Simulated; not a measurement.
# CoO: convergence and cost, part 3 of 4

Aim, for CoO: sweep the SCF method.

DFT PBE, scalar-relativistic, plane waves, PAW.

### 5 SCF method: direct-min

File input.yaml:

```yaml
crystal:
  lattice:
    - [1.6022198417, 0.9250420569, 5.1329417806]
    - [-1.6022198417, 0.9250420569, 5.1329417806]
    - [0.0, -1.8500841138, 5.1329417806]
  atoms:
    - { symbol: Co, position: [0.99948773, 0.99948773, 0.99948773], spin: -2.27 }
    - { symbol: Co, position: [0.49949059, 0.49949059, 0.49949059], spin: 2.27 }
    - { symbol: O, position: [0.37549553, 0.37549553, 0.37549553], spin: -0.16 }
    - { symbol: O, position: [0.8755255, 0.8755255, 0.8755255], spin: 0.16 }
basis:
  ecutwfc: 420
kpoints:
  mp_grid: { grid: [12, 12, 12] }
hamiltonian:
  xc: pbe
scf:
  occupations: { method: gaussian, width: 0.01 }
  algorithm: direct_min
output:
  forces: true
  stress: true
  eigenvalues: true
  populations: true
magnetization:
  spin_polarized: true
```

Command:

```bash
$ dft run input.yaml --threads 1 --pin off --max-ram 2560MiB --backend cpu --events-out ev --progress --plain --runs-dir out
```

The program printed:

```text
Warning: RAYON_NUM_THREADS=1 ignored (pool sized by the plan → 1); use --threads N
basis.fft_grid_basis auto: the FFT boxes are laid along the combinations [[1, 0, -1], [0, 1, -1], [0, 0, 1]] of the cell's own vectors, 3.204, 3.204 and 5.456 Å long. The dense box has 24×24×40 points. Along the cell's own vectors, as sized, it would have 40×40×40, 2.78 times as many. Of the 6 symmetry operations that the crystal satisfies within crystal.symmetry.tolerance (time reversal apart; of a slab, those that keep its plane) the dense box along the cell's own vectors carries 6, and the one as laid loses 4 of those. basis.fft_grid_basis: typed keeps the cell's own vectors: state it where this run's energies or levels are differenced outside the engine with another run's, or held beside a run that keeps those vectors.
Engine: dft, x86_64-unknown-linux-gnu
Pseudopotentials: kind: paw
Pseudopotential: Co, paw, valence charge 17, recommended cutoff 420 eV (normal), Co.paw
Pseudopotential: O, paw, valence charge 6, recommended cutoff 420 eV (normal), O.paw
Functional definition: PBE
  parameter kappa = 0.804
  parameter beta = 0.06672455060314922
  exchange = pbe_x(kappa = kappa, mu = beta*pi^2/3)
  correlation = pbe_c(beta = beta)
Crystal: 4 atoms, lattice volume = 45.646 Å³
Basis set: ecut = 420 eV, 911 PW (Γ), FFT grids on a1−a3, a2−a3, a3, exchange–correlation on 48×48×80 points (8 copies of the dense FFT grid, shifted against one another)
Bands: 31, of which v1, the nominal top of the filled ones, is band 23 counted from 1 (22 counted from 0)
Symmetry: 6 space group operations
Space group: R3m (ITA 160), of the structure as read, at distance tolerance 3.6e-5 Å
Magnetic group: BNS 160.65 (UNI 1295), of the structure as read, at distance tolerance 3.6e-5 Å
k-points: 189 of 1728 (time reversal used)
Non-local potential: Co, projectors of the file, l = 0: 3, l = 1: 2, l = 2: 3, l = 3: 1
Non-local potential: O, projectors of the file, l = 0: 2, l = 1: 2, l = 2: 1
PAW form: soft (Blöchl's): semilocal exchange-correlation on the pseudo side does not see the compensation charge
PAW one-centre angular grid: Co, 590 points (default); XC on 64 Gauss nodes
PAW one-centre angular grid: O, 110 points (default); XC on 64 Gauss nodes
Initial density: superposition of atomic densities (chi_scale 0.1, normalization cell, long waves kept (reshape's long-wave potential 0.00 eV rms))
Starting moments: Σ|m| = 4.86 μB on 4 of 4 sites
Starting magnetic order: compensated ferrimagnet; no operation exchanges its spin sublattices
Initial wavefunctions: pseudopotential atomic-orbital guess
Functional: x = pbe(κ = 0.804, μ = 0.2195149727645171), c = pbe(β = 0.06672455060314922)
iter 1 solved again at ethr=3.38e-2 eV; its pass at ethr=1.00e-1 eV (dr2=1.55e1 eV) is discarded
SCF iter   1: F=—  HF=-11381.569906 eV  |F-HF|=—  |Δ(HF+E_count)|=         —  Δρ=1.10e-1 (↑1.10e-1 ↓1.10e-1)  dr2=1.54e1  dr2_m=5.17e-1  M=-0.000 μB ∫|m|=3.687 μB  β_m=0.30  ethr=3.38e-2  ⟨swp⟩=2.0  Hψ=57403  notcnv=0
Mixer restart at iter 1: flushing history
preconditioner: auto → Kerker (q_TF=auto, 2.732 Å⁻¹)  [metal: Δε(μ)=0.001 eV  Ē_g=10.534 eV  σ=0.010 eV  W_gap=0.05  n_scr=16 (ndim 8)  ℏωp=30.1 eV  f_vac=0.000  D(μ)=5.78/eV (n_scr^D=90)]
spin=Collinear: Kerker preconditioning applied to the charge; magnetization (m = ρ↑ − ρ↓) channel mixes plain (no charge-response kernel on spin).
SCF iter   2: F=—  HF=-11382.087960 eV  |F-HF|=—  |Δ(HF+E_count)|=   5.18e-1  Δρ=4.63e-2 (↑4.63e-2 ↓4.62e-2)  dr2=3.27e0  dr2_m=9.52e-2  M=0.001 μB ∫|m|=4.048 μB  β_m=0.39  ethr=3.35e-2  ⟨swp⟩=2.0  Hψ=23454  notcnv=0  defer=2
SCF iter   3: F=—  HF=-11383.559389 eV  |F-HF|=—  |Δ(HF+E_count)|=    1.47e0  Δρ=2.58e-2 (↑2.58e-2 ↓2.58e-2)  dr2=3.95e-1  dr2_m=1.04e-1  M=0.001 μB ∫|m|=4.445 μB  ethr=7.11e-3  ⟨swp⟩=3.4  Hψ=28511  notcnv=0  defer=49
Mixer restart at iter 3: flushing history
SCF iter   4: F=—  HF=-11385.080350 eV  |F-HF|=—  |Δ(HF+E_count)|=    1.52e0  Δρ=1.37e-2 (↑1.37e-2 ↓1.31e-2)  dr2=1.41e-1  dr2_m=1.49e-2  M=-0.005 μB ∫|m|=4.824 μB  ethr=8.58e-4  ⟨swp⟩=4.5  Hψ=36359  notcnv=0  defer=45
Mixer restart at iter 4: flushing history
iter 5 solved again at ethr=1.24e-5 eV; its pass at ethr=3.06e-4 eV (dr2=5.71e-3 eV) is discarded
SCF iter   5: F=—  HF=-11385.051473 eV  |F-HF|=—  |Δ(HF+E_count)|=   2.89e-2  Δρ=7.92e-3 (↑5.82e-3 ↓7.92e-3)  dr2=5.83e-3  dr2_m=1.81e-2  M=-0.000 μB ∫|m|=4.932 μB  ethr=1.24e-5  ⟨swp⟩=4.2  Hψ=53327  notcnv=0  defer=247
Mixer restart at iter 5: flushing history
SCF iter   6: F=—  HF=-11385.052321 eV  |F-HF|=—  |Δ(HF+E_count)|=   8.48e-4  Δρ=1.90e-3 (↑1.90e-3 ↓1.56e-3)  dr2=2.66e-3  dr2_m=1.34e-4  M=-0.000 μB ∫|m|=4.939 μB  ethr=1.24e-5  ⟨swp⟩=4.2  Hψ=34851  notcnv=0  defer=54
SCF iter   7: F=—  HF=-11385.051806 eV  |F-HF|=—  |Δ(HF+E_count)|=   5.15e-4  Δρ=4.00e-4 (↑3.04e-4 ↓4.00e-4)  dr2=1.49e-4  dr2_m=6.64e-6  M=-0.000 μB ∫|m|=4.943 μB  ethr=5.78e-6  ⟨swp⟩=3.1  Hψ=26253  notcnv=0  defer=23
SCF iter   8: F=—  HF=-11385.051802 eV  |F-HF|=—  |Δ(HF+E_count)|=   3.73e-6  Δρ=6.79e-5 (↑6.66e-5 ↓6.79e-5)  dr2=6.11e-6  dr2_m=2.24e-7  M=0.000 μB ∫|m|=4.944 μB  ethr=3.24e-7  ⟨swp⟩=3.1  Hψ=23034  notcnv=0  defer=28
Mixer restart at iter 8: flushing history
SCF iter   9: F=—  HF=-11385.051802 eV  |F-HF|=—  |Δ(HF+E_count)|=   2.27e-8  Δρ=1.13e-5 (↑1.13e-5 ↓1.02e-5)  dr2=1.01e-7  dr2_m=6.10e-9  M=0.000 μB ∫|m|=4.944 μB  ethr=1.33e-8  ⟨swp⟩=3.1  Hψ=23849  notcnv=0  defer=18
Mixer restart at iter 9: flushing history
SCF iter  10: F=—  HF=-11385.051802 eV  |F-HF|=—  |Δ(HF+E_count)|=   1.51e-8  Δρ=8.68e-6 (↑8.68e-6 ↓7.59e-6)  dr2=5.07e-8  dr2_m=1.36e-9  M=0.000 μB ∫|m|=4.944 μB  ethr=2.19e-10  ⟨swp⟩=4.0  Hψ=30922  notcnv=0  defer=10
SCF iter  11: F=-11385.051802 eV  HF=-11385.051802 eV  |F-HF|=1.33e-8  |Δ(HF+E_count)|=   1.50e-8  Δρ=3.79e-6 (↑3.79e-6 ↓3.01e-6)  dr2=1.49e-8  dr2_m=6.56e-10  M=0.000 μB ∫|m|=4.945 μB  ethr=1.10e-10  ⟨swp⟩=3.0  Hψ=22510  notcnv=0  defer=4
SCF iter  12: F=-11385.051802 eV  HF=-11385.051802 eV  |F-HF|=1.35e-8  |Δ(HF+E_count)|=  2.73e-10  Δρ=3.83e-6 (↑3.83e-6 ↓3.04e-6)  dr2=1.52e-8  dr2_m=6.89e-10  M=0.000 μB ∫|m|=4.945 μB  ethr=3.24e-11  ⟨swp⟩=3.3  Hψ=27548  notcnv=0  defer=2
SCF 1 converged in 12 iterations: F = -11385.051802 eV  dr2 = 1.52e-8
  Residual-converged pass: ⟨swp⟩=2.1  Hψ=20185  notcnv=0  max |occ|·‖R‖ = 6.7e-6 eV (tolerance 6.7e-6 eV)  dr2=1.53e-8  dr2_m=7.07e-10  dr2_onsite=1.77e-9  max |Δocc| = 3.1e-11
SCF converged after 12 iterations
Magnetization: 0.0000 μB (23.0000 up, 23.0000 down)
Absolute magnetization: 4.9443 μB (∫|ρ↑−ρ↓|, with the PAW one-centre terms)
Spin contamination: 2.4907 ħ² per cell (⟨S²⟩ above its minimum at these occupations)
Per-site moments (μB) at R_I (Å): [(-2.06616614648103, 0.7874100006093925), (2.0665322730678226, 0.7876185372767301), (-0.14483334382983304, 0.7876185372767301), (0.1447510067043076, 0.7874100006093925)]
Free energy (F): -11385.051802 eV
Harris-Foulkes:  -11385.051802 eV  (|F-HF|=1.35e-8)
Internal energy: -11385.051802 eV  (E = F + TS)
E sigma→0 (E₀):  -11385.051802 eV
Fermi energy:    11.410781 eV
--- Per-component energies (eV) ---
  E_band       = -733.994510
  E_kinetic    = 1238.790649
  E_local      = -7747.947485  (includes V_loc(G=0)·N_el)
  E_nonlocal   = 1024.337261
  E_hartree    = 3197.642263
  E_xc         = -457.759176
  E_vxc        = -588.200275  (∫ρ·V_xc dr)
  E_paw        = -3352.710706  (= ΣΔE_a)
  E_vpaw       = -1056.264412  (= ΣTr[D̂ρ^β])
  E_aug_tail   = 0.005221  (compensation charges beyond the density's cutoff)
  E_ewald      = -5287.409829
  E_smearing   = -0.000000  (= −TS)
  E_closure    = -0.000000  (closes the sum)
  Σ components = -11385.051802   (vs F -11385.051802, Δ=0.00e0)
--- Forces (eV/Å), atoms counted from 1 ---
  atom   1  Co     0.00000000    -0.00000000    -0.13508348
  atom   2  Co     0.00000000    -0.00000000    -0.13835870
  atom   3  O      0.00000000     0.00000000     0.14026833
  atom   4  O      0.00000000     0.00000000     0.13316429
  max |Σ_I F_I| component: 9.55e-6 eV/Å
--- Stress (GPa, compression-positive) ---
       -0.159741       0.000000       0.000000
       -0.000000      -0.159741      -0.000000
        0.000000      -0.000000      -2.352633
  P = ⅓ Tr σ = -0.8907 GPa (-8.907 kbar)
--- Band table (eV; the first three rows and the last of 378) ---
  k-point 0 ↑: bands = ["-85.3069", "-82.6300", "-48.7452", "-48.5155", "-48.5155", "-46.1179", "-45.9040", "-45.9040", "-8.7584", "-8.0335", "4.3109", "5.2220", "5.2220", "5.3525", "6.1564", "6.1564", "9.1996", "9.1996", "9.5302", "10.3286", "10.3286", "11.0852", "11.0852", "11.4393", "13.0281", "13.3717", "13.3717", "16.9796", "18.6825", "24.7139", "24.7139"]
  k-point 1 ↑: bands = ["-85.3067", "-82.6298", "-48.7451", "-48.5165", "-48.5157", "-46.1178", "-45.9051", "-45.9043", "-8.7215", "-8.0187", "4.3773", "5.1366", "5.2479", "5.3714", "6.0547", "6.1703", "9.1622", "9.1916", "9.4809", "10.2975", "10.3001", "10.9461", "11.0782", "11.7730", "12.9746", "13.2975", "13.3262", "17.2479", "18.7059", "24.0665", "24.7574"]
  k-point 2 ↑: bands = ["-85.3066", "-82.6297", "-48.7448", "-48.5193", "-48.5164", "-46.1175", "-45.9084", "-45.9051", "-8.6181", "-7.9793", "4.5591", "4.9246", "5.3186", "5.4195", "5.8117", "6.2053", "9.0075", "9.1738", "9.3837", "10.2113", "10.2328", "10.7753", "11.0492", "12.3356", "12.9341", "13.1536", "13.1946", "17.9253", "18.7881", "22.9086", "23.7502"]
  k-point 188 ↓: bands = ["-85.3071", "-82.6297", "-48.7452", "-48.5157", "-48.5157", "-46.1176", "-45.9038", "-45.9038", "-8.5282", "-8.2771", "4.4551", "4.8630", "5.2635", "5.2635", "6.1572", "6.1572", "9.1009", "9.1009", "9.9733", "10.1077", "10.1077", "11.3813", "11.3813", "12.2536", "13.3440", "13.3440", "13.8451", "14.3060", "21.6957", "21.9592", "25.1387"]
--- Löwdin populations: 4 sites ---
  site symbol       q [e]    m [muB]
     0     Co     15.9586    -2.2238
     1     Co     15.9588     2.2240
     2      O      6.8913    -0.2089
     3      O      6.8913     0.2088
  spilling = 0.006524 (of n_electrons = 46.000000)
```

Run time: 2.3 min. Hardware: 1 thread of Intel Xeon Platinum 8488C (Sapphire Rapids), shared host; peak memory 1.4 GiB.

Result: -2846.2630 eV/atom at zero smearing, pressure -0.89 GPa, largest force 0.140 eV/Å and a gap of 0.06 eV on the mesh. Site moments in spheres: Co -2.07, Co +2.07, O -0.14, O +0.14 μB; cell moment 0.00 μB.

[end of part 3 of 4]
